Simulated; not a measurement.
# Si: Li interstitial, part 2 of 3

What does a Li interstitial cost in Si, and how do its neighbours move? It is set in a cell of 32 host atoms.

DFT PBE, scalar-relativistic, plane waves, PAW. The steps go on from the part before.

## Step 5: Screening of the host, by linear response

input.yaml

```yaml
crystal:
  lattice:
    - [0.0, 2.7350468778, 2.7350468778]
    - [2.7350468778, 0.0, 2.7350468778]
    - [2.7350468778, 2.7350468778, 0.0]
  atoms:
    - { symbol: Si, position: [0.75, 0.75, 0.75] }
    - { symbol: Si, position: [0.5, 0.5, 0.5] }
basis:
  ecutwfc: 420
kpoints:
  mp_grid: { grid: [8, 8, 8] }
hamiltonian:
  xc: pbe
scf:
  occupations: { method: fixed }
output: {}
phonons:
  method: dfpt
  dielectric: true
  rigid_motions: translations
```

Launch:

```console
$ dft run input.yaml --threads 4 --pin off --max-ram 8192MiB --backend cpu --events-out ev --progress --plain --runs-dir out
```

What it wrote:

```text
Warning: RAYON_NUM_THREADS=4 ignored (pool sized by the plan → 4); use --threads N
Engine: dft, x86_64-unknown-linux-gnu
Pseudopotentials: kind: paw
Pseudopotential: Si, paw, valence charge 4, recommended cutoff 420 eV (normal), Si.paw
Functional definition: PBE
  parameter kappa = 0.804
  parameter beta = 0.06672455060314922
  exchange = pbe_x(kappa = kappa, mu = beta*pi^2/3)
  correlation = pbe_c(beta = beta)
Crystal: 2 atoms, lattice volume = 40.919 Å³
Basis set: ecut = 420 eV, 821 PW (Γ), exchange–correlation on 64×64×64 points (8 copies of the dense FFT grid, shifted against one another)
Bands: 8, of which v1, the nominal top of the filled ones, is band 4 counted from 1 (3 counted from 0)
Symmetry: 48 space group operations
k-points: 95 of 512 (irreducible under 4 space group operations, time reversal used)
Non-local potential: Si, projectors of the file, l = 0: 2, l = 1: 2, l = 2: 2
PAW form: soft (Blöchl's): semilocal exchange-correlation on the pseudo side does not see the compensation charge
PAW one-centre angular grid: Si, 110 points (default); XC on 64 Gauss nodes
Initial density: superposition of atomic densities (neutral atoms: chi_scale 0, normalization atom), corrected by the library's trained network
Initial wavefunctions: pseudopotential atomic-orbital guess
Functional: x = pbe(κ = 0.804, μ = 0.2195149727645171), c = pbe(β = 0.06672455060314922)
SCF iter   1: F=—  HF=-1271.616113 eV  |F-HF|=—  |Δ(HF+E_count)|=         —  Δρ=1.24e-3  dr2=3.95e-4  ethr=1.77e-3  ⟨swp⟩=4.3  Hψ=5471  notcnv=0  defer=169
preconditioner: auto → none  [insulator: Δε(μ)=0.647 eV  Ē_g=9.378 eV  n_scr=8 (ndim 8)  ℏωp=16.4 eV  f_vac=0.000  ε∞_Penn≈4.1]
SCF iter   2: F=—  HF=-1271.616449 eV  |F-HF|=—  |Δ(HF+E_count)|=   3.36e-4  Δρ=5.14e-4  dr2=6.10e-5  ethr=4.94e-6  ⟨swp⟩=2.1  Hψ=2020  notcnv=0  defer=181
SCF iter   3: F=—  HF=-1271.616495 eV  |F-HF|=—  |Δ(HF+E_count)|=   4.54e-5  Δρ=9.36e-5  dr2=2.27e-6  ethr=7.62e-7  ⟨swp⟩=2.0  Hψ=1140  notcnv=0  defer=169
SCF iter   4: F=—  HF=-1271.616497 eV  |F-HF|=—  |Δ(HF+E_count)|=   2.56e-6  Δρ=1.22e-5  dr2=4.08e-8  ethr=2.84e-8  ⟨swp⟩=2.0  Hψ=1140  notcnv=0  defer=56
SCF iter   5: F=—  HF=-1271.616497 eV  |F-HF|=—  |Δ(HF+E_count)|=   4.32e-7  Δρ=1.04e-6  dr2=1.69e-10  ethr=5.10e-10  ⟨swp⟩=2.9  Hψ=1164  notcnv=0  defer=26
SCF iter   6: F=-1271.616497 eV  HF=-1271.616497 eV  |F-HF|=2.27e-13  |Δ(HF+E_count)|=  3.76e-10  Δρ=2.59e-8  dr2=2.35e-13  ethr=1.25e-12  ⟨swp⟩=7.6  Hψ=4785  notcnv=0
SCF 1 converged in 6 iterations: F = -1271.616497 eV  dr2 = 2.35e-13
NSCF: frozen V_eff on 34 k-points
DFPT response loops at Γ: preconditioner auto → none (the input reference at scf.mixing.eps_inf says where Resta's filter doesn't serve); β = 0.50; Broyden in place of MSR1
── the response to a field inside a basis, on 8×8×8 k-points: an SCF that follows is theirs, and a resumed run solves both again ──
Bands: 5, of which v1, the nominal top of the filled ones, is band 4 counted from 1 (3 counted from 0)
k-points: 60 of 512 (irreducible under 12 space group operations)
Initial density: handed on by an earlier stage of this run
Initial wavefunctions: pseudopotential atomic-orbital guess (no wavefunctions were taken with the density)
Eigensolver: Dense (60 Hₖ)
SCF iter   1: F=—  HF=-1271.620017 eV  |F-HF|=—  |Δ(HF+E_count)|=         —  Δρ=1.12e-4  dr2=5.61e-6  ethr=1.00e-1
preconditioner: auto → none  [insulator: Δε(μ)=0.852 eV  Ē_g=7.181 eV  n_scr=8 (ndim 8)  ℏωp=16.4 eV  f_vac=0.000  ε∞_Penn≈6.2]
SCF iter   2: F=—  HF=-1271.620017 eV  |F-HF|=—  |Δ(HF+E_count)|=   5.86e-7  Δρ=4.77e-5  dr2=8.75e-7  ethr=7.01e-8
SCF iter   3: F=-1271.620017 eV  HF=-1271.620017 eV  |F-HF|=5.27e-9  |Δ(HF+E_count)|=   5.91e-8  Δρ=4.87e-6  dr2=5.78e-9  ethr=1.09e-8
SCF 1 converged in 3 iterations: F = -1271.620017 eV  dr2 = 5.78e-9
DFPT response loops at Γ: mixed as the last ones told, above
WARN: field response: ε∞ stands inside a basis, on 8×8×8 points; the force constants stand on the 8×8×8 k-mesh, whose period is 11.16 times the interband length at k = (0.0000, 0.0000, 0.0000), direct gap 2.551 eV, under 14: take them and everything formed from them as unconverged, and compare with a denser kpoints.mp_grid
SCF converged after 6 iterations
Free energy (F): -1271.616497 eV
Harris-Foulkes:  -1271.616497 eV  (|F-HF|=2.27e-13)
Internal energy: -1271.616497 eV  (E = F + TS)
E sigma→0 (E₀):  -1271.616497 eV
Fermi energy:    6.005167 eV
--- Per-component energies (eV) ---
  E_band       = 8.031159
  E_kinetic    = 80.156525
  E_local      = -56.161363  (includes V_loc(G=0)·N_el)
  E_nonlocal   = 51.743673
  E_hartree    = 15.187323
  E_xc         = -110.122672
  E_vxc        = -93.154805  (∫ρ·V_xc dr)
  E_paw        = -1025.533991  (= ΣΔE_a)
  E_vpaw       = -4.927527  (= ΣTr[D̂ρ^β])
  E_aug_tail   = 0.000013  (compensation charges beyond the density's cutoff)
  E_ewald      = -226.886004
  E_smearing   = -0.000000  (= −TS)
  E_closure    = 0.000000  (closes the sum)
  Σ components = -1271.616497   (vs F -1271.616497, Δ=0.00e0)
--- Band table (eV; the first three rows and the last of 95) ---
  k-point 0: bands = ["-5.8086", "6.0052", "6.0052", "6.0052", "8.5564", "8.5564", "8.5564", "9.1216"]
  k-point 1: bands = ["-5.6083", "4.4126", "5.7223", "5.7223", "8.4404", "8.9720", "8.9720", "10.5251"]
  k-point 2: bands = ["-5.0242", "2.1175", "5.2593", "5.2593", "7.9566", "9.4903", "9.4903", "12.7442"]
  k-point 94: bands = ["-1.5884", "-1.5884", "2.2449", "2.2449", "10.2743", "10.2743", "10.9285", "10.9285"]
--- Phonons (Γ-DFPT): 1 representative perturbation + reference, on 95 of 512 k-points (Σ response iterations 3) ---
  k mesh reduced under 4 symmetry operations, with k and −k counted as one. Each operation leaves every solved perturbation unchanged. A smaller set is not considered because the run solves the response to a homogeneous field
  ASR residual: 1.068e-6 → 0.000e0 eV/Å²; symmetrization residual: 3.115e-14 eV/Å²
  ASR residual per site (eV/Å²): 1.07e-6 1.07e-6
  Γ frequencies (cm⁻¹): 0.00 0.00 0.00 502.96 502.96 502.96
  ε∞ (high-frequency dielectric tensor):
       12.982324     0.000000     0.000000
        0.000000    12.982324    -0.000000
        0.000000    -0.000000    12.982324
  ε⁰ (static dielectric tensor: ions relaxed, cell fixed):
       12.982324     0.000000     0.000000
        0.000000    12.982324    -0.000000
        0.000000    -0.000000    12.982324
  ε⁰ − ε∞ (ionic part):
        0.000000    -0.000000    -0.000000
       -0.000000     0.000000     0.000000
       -0.000000     0.000000     0.000000
  softest optical mode at Γ: 502.96 cm⁻¹; the repairs (sum rule, projections) moved no ω² at Γ by more than (0.10 cm⁻¹)²
  Born effective charges Z* (e; rows j = field, columns β = displacement):
    site 0:
        -0.00000    0.00000    0.00000
         0.00000    0.00000   -0.00000
         0.00000   -0.00000    0.00000
    site 1:
         0.00000   -0.00000   -0.00000
        -0.00000   -0.00000    0.00000
        -0.00000    0.00000   -0.00000
  Z* charge neutrality: 8.703e-4 e pre-enforcement
  solved inside a basis spanned on kpoints, on 8×8×8 k-points, its susceptibility summed on 12×12×12: ε∞ is read to err by 4.4e-2, Z* by 4.7e-3 e (field_mesh: kpoints solves on kpoints)
  optical modes at Γ without the LO–TO term, one row a degenerate level:
      ω (cm⁻¹)  modes    IR ((D/Å)²/amu)
        502.96      3             0.0000
  optical modes at Γ + LO–TO along q̂ = [1.0000, 0.0000, 0.0000]:
      ω (cm⁻¹)  modes    IR ((D/Å)²/amu)
        502.96      3             0.0000
  optical modes at Γ + LO–TO along q̂ = [0.0000, 1.0000, 0.0000]:
      ω (cm⁻¹)  modes    IR ((D/Å)²/amu)
        502.96      3             0.0000
  optical modes at Γ + LO–TO along q̂ = [0.0000, 0.0000, 1.0000]:
      ω (cm⁻¹)  modes    IR ((D/Å)²/amu)
        502.96      3             0.0000
```

Wall time 7.1 s (4 threads of AMD EPYC 7R43 (Zen 3), shared host); peak memory 0.48 GiB.

The static tensor (mean 12.98) goes into the defect inputs, where it screens the image charges.

## Step 6: The perfect supercell

input.yaml

```yaml
crystal:
  lattice:
    - [5.4700937555, -5.4700937555, 5.4700937555]
    - [-5.4700937555, -5.4700937555, -5.4700937555]
    - [5.4700937555, 5.4700937555, -5.4700937555]
  atoms:
    - { symbol: Si, position: [0.5, 0.0, 0.75] }
    - { symbol: Si, position: [0.75, 0.0, 0.5] }
    - { symbol: Si, position: [0.75, 0.75, 0.75] }
    - { symbol: Si, position: [0.0, 0.0, 0.25] }
    - { symbol: Si, position: [0.0, 0.75, 0.5] }
    - { symbol: Si, position: [0.0, 0.5, 0.75] }
    - { symbol: Si, position: [0.25, 0.0, 0.0] }
    - { symbol: Si, position: [0.25, 0.75, 0.25] }
    - { symbol: Si, position: [0.25, 0.5, 0.5] }
    - { symbol: Si, position: [0.25, 0.25, 0.75] }
    - { symbol: Si, position: [0.5, 0.75, 0.0] }
    - { symbol: Si, position: [0.5, 0.5, 0.25] }
    - { symbol: Si, position: [0.5, 0.25, 0.5] }
    - { symbol: Si, position: [0.75, 0.5, 0.0] }
    - { symbol: Si, position: [0.75, 0.25, 0.25] }
    - { symbol: Si, position: [0.0, 0.25, 0.0] }
    - { symbol: Si, position: [0.5, 0.25, 0.75] }
    - { symbol: Si, position: [0.75, 0.25, 0.5] }
    - { symbol: Si, position: [0.75, 0.0, 0.75] }
    - { symbol: Si, position: [0.0, 0.25, 0.25] }
    - { symbol: Si, position: [0.0, 0.0, 0.5] }
    - { symbol: Si, position: [0.0, 0.75, 0.75] }
    - { symbol: Si, position: [0.25, 0.25, 0.0] }
    - { symbol: Si, position: [0.25, 0.0, 0.25] }
    - { symbol: Si, position: [0.25, 0.75, 0.5] }
    - { symbol: Si, position: [0.25, 0.5, 0.75] }
    - { symbol: Si, position: [0.5, 0.0, 0.0] }
    - { symbol: Si, position: [0.5, 0.75, 0.25] }
    - { symbol: Si, position: [0.5, 0.5, 0.5] }
    - { symbol: Si, position: [0.75, 0.75, 0.0] }
    - { symbol: Si, position: [0.75, 0.5, 0.25] }
    - { symbol: Si, position: [0.0, 0.5, 0.0] }
basis:
  ecutwfc: 420
  xc_grid: 2
kpoints:
  mp_grid: { grid: [2, 2, 2], shift: [0.5, 0.5, 0.5] }
hamiltonian:
  xc: pbe
scf:
  occupations: { method: gaussian, width: 0.01 }
output:
  forces: true
  stress: true
  eigenvalues: true
```

Launch:

```console
$ dft run input.yaml --threads 4 --pin off --max-ram 8192MiB --backend cpu --events-out ev --progress --plain --runs-dir out
```

What it wrote (excerpt; [...] marks lines left out):

```text
Warning: RAYON_NUM_THREADS=4 ignored (pool sized by the plan → 4); use --threads N
[...]
Pseudopotentials: kind: paw
Pseudopotential: Si, paw, valence charge 4, recommended cutoff 420 eV (normal), Si.paw
Functional definition: PBE
[...]
Crystal: 32 atoms, lattice volume = 654.703 Å³
Basis set: ecut = 420 eV, 12839 PW (Γ), exchange–correlation on 128×128×128 points (8 copies of the dense FFT grid, shifted against one another)
[...]
  atom   4  Si     0.00000000    -0.00000000    -0.00000000
  atom   5  Si     0.00000000    -0.00000000     0.00000000
  atom   6  Si     0.00000000     0.00000000    -0.00000000
  atom   7  Si     0.00000000    -0.00000000    -0.00000000
  atom   8  Si     0.00000000     0.00000000    -0.00000000
[...]
--- Stress (GPa, compression-positive) ---
        0.041194       0.000000       0.000000
       -0.000000       0.041194      -0.000000
        0.000000       0.000000       0.041194
  P = ⅓ Tr σ = 0.0412 GPa (0.412 kbar)
--- Band table (eV) ---
[...]
```

Wall time 4.1 s (4 threads of AMD EPYC 7R43 (Zen 3), shared host); peak memory 1.2 GiB.

The supercell's rows, in vectors of the relaxed cell: -1 3 -1; -1 -1 -1; -1 -1 3.

## Step 7: The defect cell

The extra atom is put at (0.000, 0.000, 0.000) of the supercell, the middle of a void of radius 2.37 Å. The other atoms start on their ideal sites.

(Continued in part 3 of 3.)
